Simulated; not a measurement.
**CH5FSSi: one molecule under many settings**

Aim: run CH5FSSi under a spread of inputs, and see what each costs and gives.

Computed with an electronic-structure code, Gaussian basis. Level: the settings change from run to run.

### 1 The relaxed structure

The geometry comes from an earlier relaxation with PBE0-D4 in a triple-zeta def2 set; it is a stationary point, not always the lowest conformer.

SMILES `FC[SiH2]S`, 9 atoms, charge 0, spin multiplicity 1.

Atoms are counted from 1 here; the program's logs count them from 0.

Bond lengths: F1–C2 1.393 Å, C2–Si3 1.892 Å, C2–H5 1.094 Å, C2–H6 1.096 Å, Si3–S4 2.132 Å, Si3–H7 1.485 Å, Si3–H8 1.485 Å, S4–H9 1.345 Å. Angles: F1–C2–Si3 109.3°, F1–C2–H5 108.2°, F1–C2–H6 108.1°, Si3–C2–H5 111.3°, Si3–C2–H6 111.5°, H5–C2–H6 108.3°, C2–Si3–S4 110.6°, C2–Si3–H7 109.2°, C2–Si3–H8 108.7°, S4–Si3–H7 106.1°, S4–Si3–H8 111.8°, H7–Si3–H8 110.3°, Si3–S4–H9 93.4°.

### 2 PBE/6-31G

Options: multiplicity 3, finite nuclei.

in.yaml

```yaml
crystal:
  periodic: [false, false, false]
  atoms:
    - {symbol: F, position_ang: [-0.268121, 1.661378, -0.845246]}
    - {symbol: C, position_ang: [0.737675, 0.862842, -0.305978]}
    - {symbol: Si, position_ang: [0.050556, -0.868308, 0.029084]}
    - {symbol: S, position_ang: [-1.557124, -0.781009, 1.426536]}
    - {symbol: H, position_ang: [1.092281, 1.335267, 0.615401]}
    - {symbol: H, position_ang: [1.568705, 0.833475, -1.019672]}
    - {symbol: H, position_ang: [1.104358, -1.697941, 0.666181]}
    - {symbol: H, position_ang: [-0.371688, -1.471784, -1.260207]}
    - {symbol: H, position_ang: [-2.268342, 0.079880, 0.676901]}
basis:
  gaussian: {orbitals: 6-31G, nuclear_model: gaussian}
magnetization: {spin_polarized: true, initial_magnetization: 2}
hamiltonian: {xc: {name: PBE}}
output: {forces: true}
```

The run is started by

```sh
$ dft run in.yaml --threads 2 --pin off --events-out ev --progress --plain --max-ram 4352MiB
```

What it wrote, shortened:

```text
Functional definition: PBE
  name "PBE"
  cite "Perdew, Burke & Ernzerhof, Phys. Rev. Lett. 77, 3865 (1996) doi:10.1103/PhysRevLett.77.3865"
  parent pbe
[...]
642 factors; integrals over basis functions are off by at most 2.4e-4 eV
[...]
mean field -22526.47034598 eV, -827.8325162247 hartree, gradient 1.2e-5 eV, S^2 2.001213; 6 other end points of the search recorded, 0 dependent functions left out
[...]
reference -22526.47038085 eV, -827.8325175063 hartree; 26, 24 occupied and 28, 30 virtual orbitals, 642 factors
Total energy: -22526.47038085 eV, -827.8325175063 hartree
Atom 0 at    -0.268121     1.661378    -0.845246 Å, force    -1.825718     1.557343    -0.950761 eV/Å
Atom 1 at     0.737675     0.862842    -0.305978 Å, force     2.007504     0.279384     0.255876 eV/Å
Atom 2 at     0.050556    -0.868308     0.029084 Å, force     3.158848    -1.475088    -2.404846 eV/Å
Atom 3 at    -1.557124    -0.781009     1.426536 Å, force    -2.290956    -1.147230     4.407434 eV/Å
Atom 4 at     1.092281     1.335267     0.615401 Å, force     0.180472    -0.154281     0.477310 eV/Å
Atom 5 at     1.568705     0.833475    -1.019672 Å, force     0.057784    -0.158354    -0.318317 eV/Å
Atom 6 at     1.104358    -1.697941     0.666181 Å, force     0.137427    -0.244624     0.378890 eV/Å
Atom 7 at    -0.371688    -1.471784    -1.260207 Å, force     0.133866    -0.151657    -0.745424 eV/Å
Atom 8 at    -2.268342     0.079880     0.676901 Å, force    -1.559226     1.494507    -1.100162 eV/Å
Dipole moment:     0.116125     0.161702     0.089468 e Å
```

It took 2.9 s on 2 threads of Arm Neoverse V2, shared host.

Largest force 5.098 eV/Å, dipole 1.05 D, ⟨S²⟩ 2.001.

### 3 RPA/x2c-TZVPPall

This run has coordinates scaled by 0.92.

in.yaml

```yaml
crystal:
  periodic: [false, false, false]
  atoms:
    - {symbol: F, position_ang: [-0.246671, 1.528468, -0.777626]}
    - {symbol: C, position_ang: [0.678661, 0.793815, -0.281500]}
    - {symbol: Si, position_ang: [0.046511, -0.798843, 0.026758]}
    - {symbol: S, position_ang: [-1.432554, -0.718529, 1.312413]}
    - {symbol: H, position_ang: [1.004898, 1.228446, 0.566169]}
    - {symbol: H, position_ang: [1.443208, 0.766797, -0.938098]}
    - {symbol: H, position_ang: [1.016009, -1.562105, 0.612886]}
    - {symbol: H, position_ang: [-0.341953, -1.354041, -1.159391]}
    - {symbol: H, position_ang: [-2.086875, 0.073490, 0.622749]}
basis:
  gaussian: {orbitals: x2c-TZVPPall}
hamiltonian: {xc: {name: r2SCAN}}
correlation: {method: rpa}
```

The command is unchanged.

What it wrote, shortened:

```text
Functional definition: r2SCAN
  name "r2SCAN"
  cite "Furness, Kaplan, Ning, Perdew & Sun, J. Phys. Chem. Lett. 11, 8208 (2020) doi:10.1021/acs.jpclett.0c02405"
  cite "Furness, Kaplan, Ning, Perdew & Sun, J. Phys. Chem. Lett. 11, 9248 (2020) doi:10.1021/acs.jpclett.0c03077"
  parent r2scan
[...]
1263 factors; integrals over basis functions are off by at most 1.1e-3 eV
[...]
mean field -22595.05522723 eV, -830.3529641222 hartree, gradient 5.6e-6 eV, S^2 0.000000; 0 other end points of the search recorded, 0 dependent functions left out
12 core orbitals not correlated: weight in the atoms' cores, before any rotation towards them, 1.000 or more for the frozen orbitals, at most 0.000 for the correlated occupied ones
reference -22544.06062729 eV, -828.4789471398 hartree; 13, 13 occupied and 191, 191 virtual orbitals, 1263 factors
Total energy: -22575.40952539 eV, -829.6309978959 hartree
Relativity: scalar
```

Run time: 9 s. Hardware: 2 threads of Arm Neoverse V2, shared host; peak memory 0.45 GiB.

### 4 SPW92/ANO-RCC-VTZP

Set apart from the defaults: multiplicity 3, high accuracy.

in.yaml

```yaml
crystal:
  periodic: [false, false, false]
  atoms:
    - {symbol: F, position_ang: [-0.268121, 1.661378, -0.845246]}
    - {symbol: C, position_ang: [0.737675, 0.862842, -0.305978]}
    - {symbol: Si, position_ang: [0.050556, -0.868308, 0.029084]}
    - {symbol: S, position_ang: [-1.557124, -0.781009, 1.426536]}
    - {symbol: H, position_ang: [1.092281, 1.335267, 0.615401]}
    - {symbol: H, position_ang: [1.568705, 0.833475, -1.019672]}
    - {symbol: H, position_ang: [1.104358, -1.697941, 0.666181]}
    - {symbol: H, position_ang: [-0.371688, -1.471784, -1.260207]}
    - {symbol: H, position_ang: [-2.268342, 0.079880, 0.676901]}
basis:
  gaussian: {orbitals: ANO-RCC-VTZP}
magnetization: {spin_polarized: true, initial_magnetization: 2}
hamiltonian: {xc: {name: SPW92}}
accuracy: high
output: {forces: true}
```

The command is unchanged.

What it wrote, shortened:

```text
Functional definition: SPW92
  name "SPW92"
  cite "Dirac, Proc. Camb. Phil. Soc. 26, 376 (1930) doi:10.1017/S0305004100016108"
  cite "Slater, Phys. Rev. 81, 385 (1951) doi:10.1103/PhysRev.81.385"
  cite "Perdew & Wang, Phys. Rev. B 45, 13244 (1992) doi:10.1103/PhysRevB.45.13244"
[...]
3775 factors; integrals over basis functions are off by at most 3.8e-9 eV
[...]
mean field -22497.59651196 eV, -826.7714223958 hartree, gradient 2.5e-8 eV, S^2 2.001640; 8 other end points of the search recorded, 0 dependent functions left out
[...]
reference -22497.59651770 eV, -826.7714226069 hartree; 26, 24 occupied and 172, 174 virtual orbitals, 3775 factors
Total energy: -22497.59651770 eV, -826.7714226069 hartree
Relativity: scalar
Atom 0 at    -0.268121     1.661378    -0.845246 Å, force     0.037322     0.238750     0.001538 eV/Å
Atom 1 at     0.737675     0.862842    -0.305978 Å, force    -0.377088     0.623387    -0.230775 eV/Å
Atom 2 at     0.050556    -0.868308     0.029084 Å, force     1.398832    -0.539265    -0.610305 eV/Å
Atom 3 at    -1.557124    -0.781009     1.426536 Å, force     0.277384    -1.319913     2.049530 eV/Å
Atom 4 at     1.092281     1.335267     0.615401 Å, force     0.045768    -0.104300     0.408743 eV/Å
Atom 5 at     1.568705     0.833475    -1.019672 Å, force     0.041497    -0.282523    -0.368058 eV/Å
Atom 6 at     1.104358    -1.697941     0.666181 Å, force    -0.090649    -0.060015     0.270046 eV/Å
Atom 7 at    -0.371688    -1.471784    -1.260207 Å, force    -0.051034     0.001296    -0.306735 eV/Å
Atom 8 at    -2.268342     0.079880     0.676901 Å, force    -1.282034     1.442583    -1.213985 eV/Å
Dipole moment:     0.506033    -0.132136     0.032254 e Å
```

Wall time 3.4 min (2 threads of Arm Neoverse V2, shared host); peak memory 1.5 GiB.

Largest force 2.454 eV/Å, dipole 2.52 D, ⟨S²⟩ 2.002.

### 5 BHLYP/aug-cc-pVDZ

Set apart from the defaults: D3(BJ) dispersion.

Edit in.yaml of step 4 so:

```diff
@@ -13,6 +13,3 @@
 basis:
-  gaussian: {orbitals: ANO-RCC-VTZP}
-magnetization: {spin_polarized: true, initial_magnetization: 2}
-hamiltonian: {xc: {name: SPW92}}
-accuracy: high
-output: {forces: true}
+  gaussian: {orbitals: aug-cc-pVDZ}
+hamiltonian: {xc: {name: BHLYP}, dispersion: d3bj}
```

The command is unchanged.

What it wrote:

```text
Functional definition: BHLYP
  name "BHLYP"
  cite "Becke, J. Chem. Phys. 98, 1372 (1993) doi:10.1063/1.464304"
  cite "Becke, Phys. Rev. A 38, 3098 (1988) doi:10.1103/PhysRevA.38.3098"
  cite "Lee, Yang & Parr, Phys. Rev. B 37, 785 (1988) doi:10.1103/PhysRevB.37.785"
  parameter a = 0.5
  exchange = (1 - a)*b88_x + a*exact_x
  correlation = lyp_c
1559 factors; their error is unknown
mean field evaluation 1: about -22545.2681 eV, gradient 2.9e1 eV
mean field evaluation 2: about -22546.1273 eV, gradient 2.3e1 eV
mean field evaluation 4: about -22547.2233 eV, gradient 1.4e0 eV
mean field evaluation 8: about -22547.5844 eV, gradient 2.8e-1 eV
mean field evaluation 16: about -22547.5845 eV, gradient 3.0e-5 eV
mean field -22547.58448835 eV, -828.6084466452 hartree, gradient 3.0e-5 eV, S^2 0.000000; 0 other end points of the search recorded, 0 dependent functions left out
reference -22547.58471143 eV, -828.6084548430 hartree; 25, 25 occupied and 120, 120 virtual orbitals, 1559 factors
Total energy: -22547.86899559 eV, -828.6189020935 hartree
```

Run time: 3.1 s. Hardware: 2 threads of Arm Neoverse V2, shared host; peak memory 0.31 GiB.

### 6 HSE06/ANO-RCC-VTZP

This run has atoms shaken by 0.15 Å, D4 dispersion, relativity set to scalar.

in.yaml

```yaml
crystal:
  periodic: [false, false, false]
  atoms:
    - {symbol: F, position_ang: [-0.399637, 1.899179, -0.918173]}
    - {symbol: C, position_ang: [0.861954, 0.682911, -0.541912]}
    - {symbol: Si, position_ang: [-0.226391, -0.738000, 0.042406]}
    - {symbol: S, position_ang: [-1.731045, -0.841079, 1.462388]}
    - {symbol: H, position_ang: [0.816736, 1.508311, 0.387459]}
    - {symbol: H, position_ang: [1.704198, 0.815797, -0.794267]}
    - {symbol: H, position_ang: [1.316139, -2.311687, 0.741955]}
    - {symbol: H, position_ang: [-0.320138, -1.401870, -1.209263]}
    - {symbol: H, position_ang: [-2.127189, 0.246269, 0.836574]}
basis:
  gaussian: {orbitals: ANO-RCC-VTZP}
hamiltonian: {xc: {name: HSE06}, dispersion: d4, pseudopotentials: {relativity: scalar}}
output: {forces: true}
```

The command is unchanged.

What it wrote, shortened:

```text
Functional definition: HSE06
  name "HSE06"
  cite "Heyd, Scuseria & Ernzerhof, J. Chem. Phys. 118, 8207 (2003) doi:10.1063/1.1564060"
  cite "Krukau, Vydrov, Izmaylov & Scuseria, J. Chem. Phys. 125, 224106 (2006) doi:10.1063/1.2404663"
  cite "Heyd & Scuseria, J. Chem. Phys. 120, 7274 (2004) doi:10.1063/1.1668634"
  cite "Ernzerhof & Perdew, J. Chem. Phys. 109, 3313 (1998) doi:10.1063/1.476928"
  cite "Perdew, Burke & Ernzerhof, Phys. Rev. Lett. 77, 3865 (1996) doi:10.1103/PhysRevLett.77.3865"
  parent pbe
[...]
  # The whole range is PBE's own exchange, as in plane waves. The composition of these papers is wPBEh.
[...]
1456 factors; their error is unknown
112 factors; integrals over basis functions are off by at most 1.9e-6 eV
[...]
Total energy: -22582.83551934 eV, -829.9038981402 hartree
Relativity: scalar
Atom 0 at    -0.399637     1.899179    -0.918173 Å, force     1.806742    -2.195678    -0.800714 eV/Å
Atom 1 at     0.861954     0.682911    -0.541912 Å, force   -14.634313     3.186758     9.278068 eV/Å
Atom 2 at    -0.226391    -0.738000     0.042406 Å, force     4.144603    -2.202238    -0.244592 eV/Å
Atom 3 at    -1.731045    -0.841079     1.462388 Å, force     0.309634    -0.066193     0.288328 eV/Å
Atom 4 at     0.816736     1.508311     0.387459 Å, force     0.783444    -2.685518    -1.452066 eV/Å
Atom 5 at     1.704198     0.815797    -0.794267 Å, force    11.307121     1.664406    -5.289979 eV/Å
Atom 6 at     1.316139    -2.311687     0.741955 Å, force    -1.790062     2.138114    -0.686274 eV/Å
Atom 7 at    -0.320138    -1.401870    -1.209263 Å, force    -1.033453    -0.809366    -0.939067 eV/Å
Atom 8 at    -2.127189     0.246269     0.836574 Å, force    -0.893717     0.969715    -0.153704 eV/Å
Dipole moment:    -0.031352    -0.008282     0.168112 e Å
```

Run time: 12 s. Hardware: 2 threads of Arm Neoverse V2, shared host; peak memory 0.71 GiB.

Largest force 17.618 eV/Å, dipole 0.82 D.

(Part 1 of 2 ends here.)
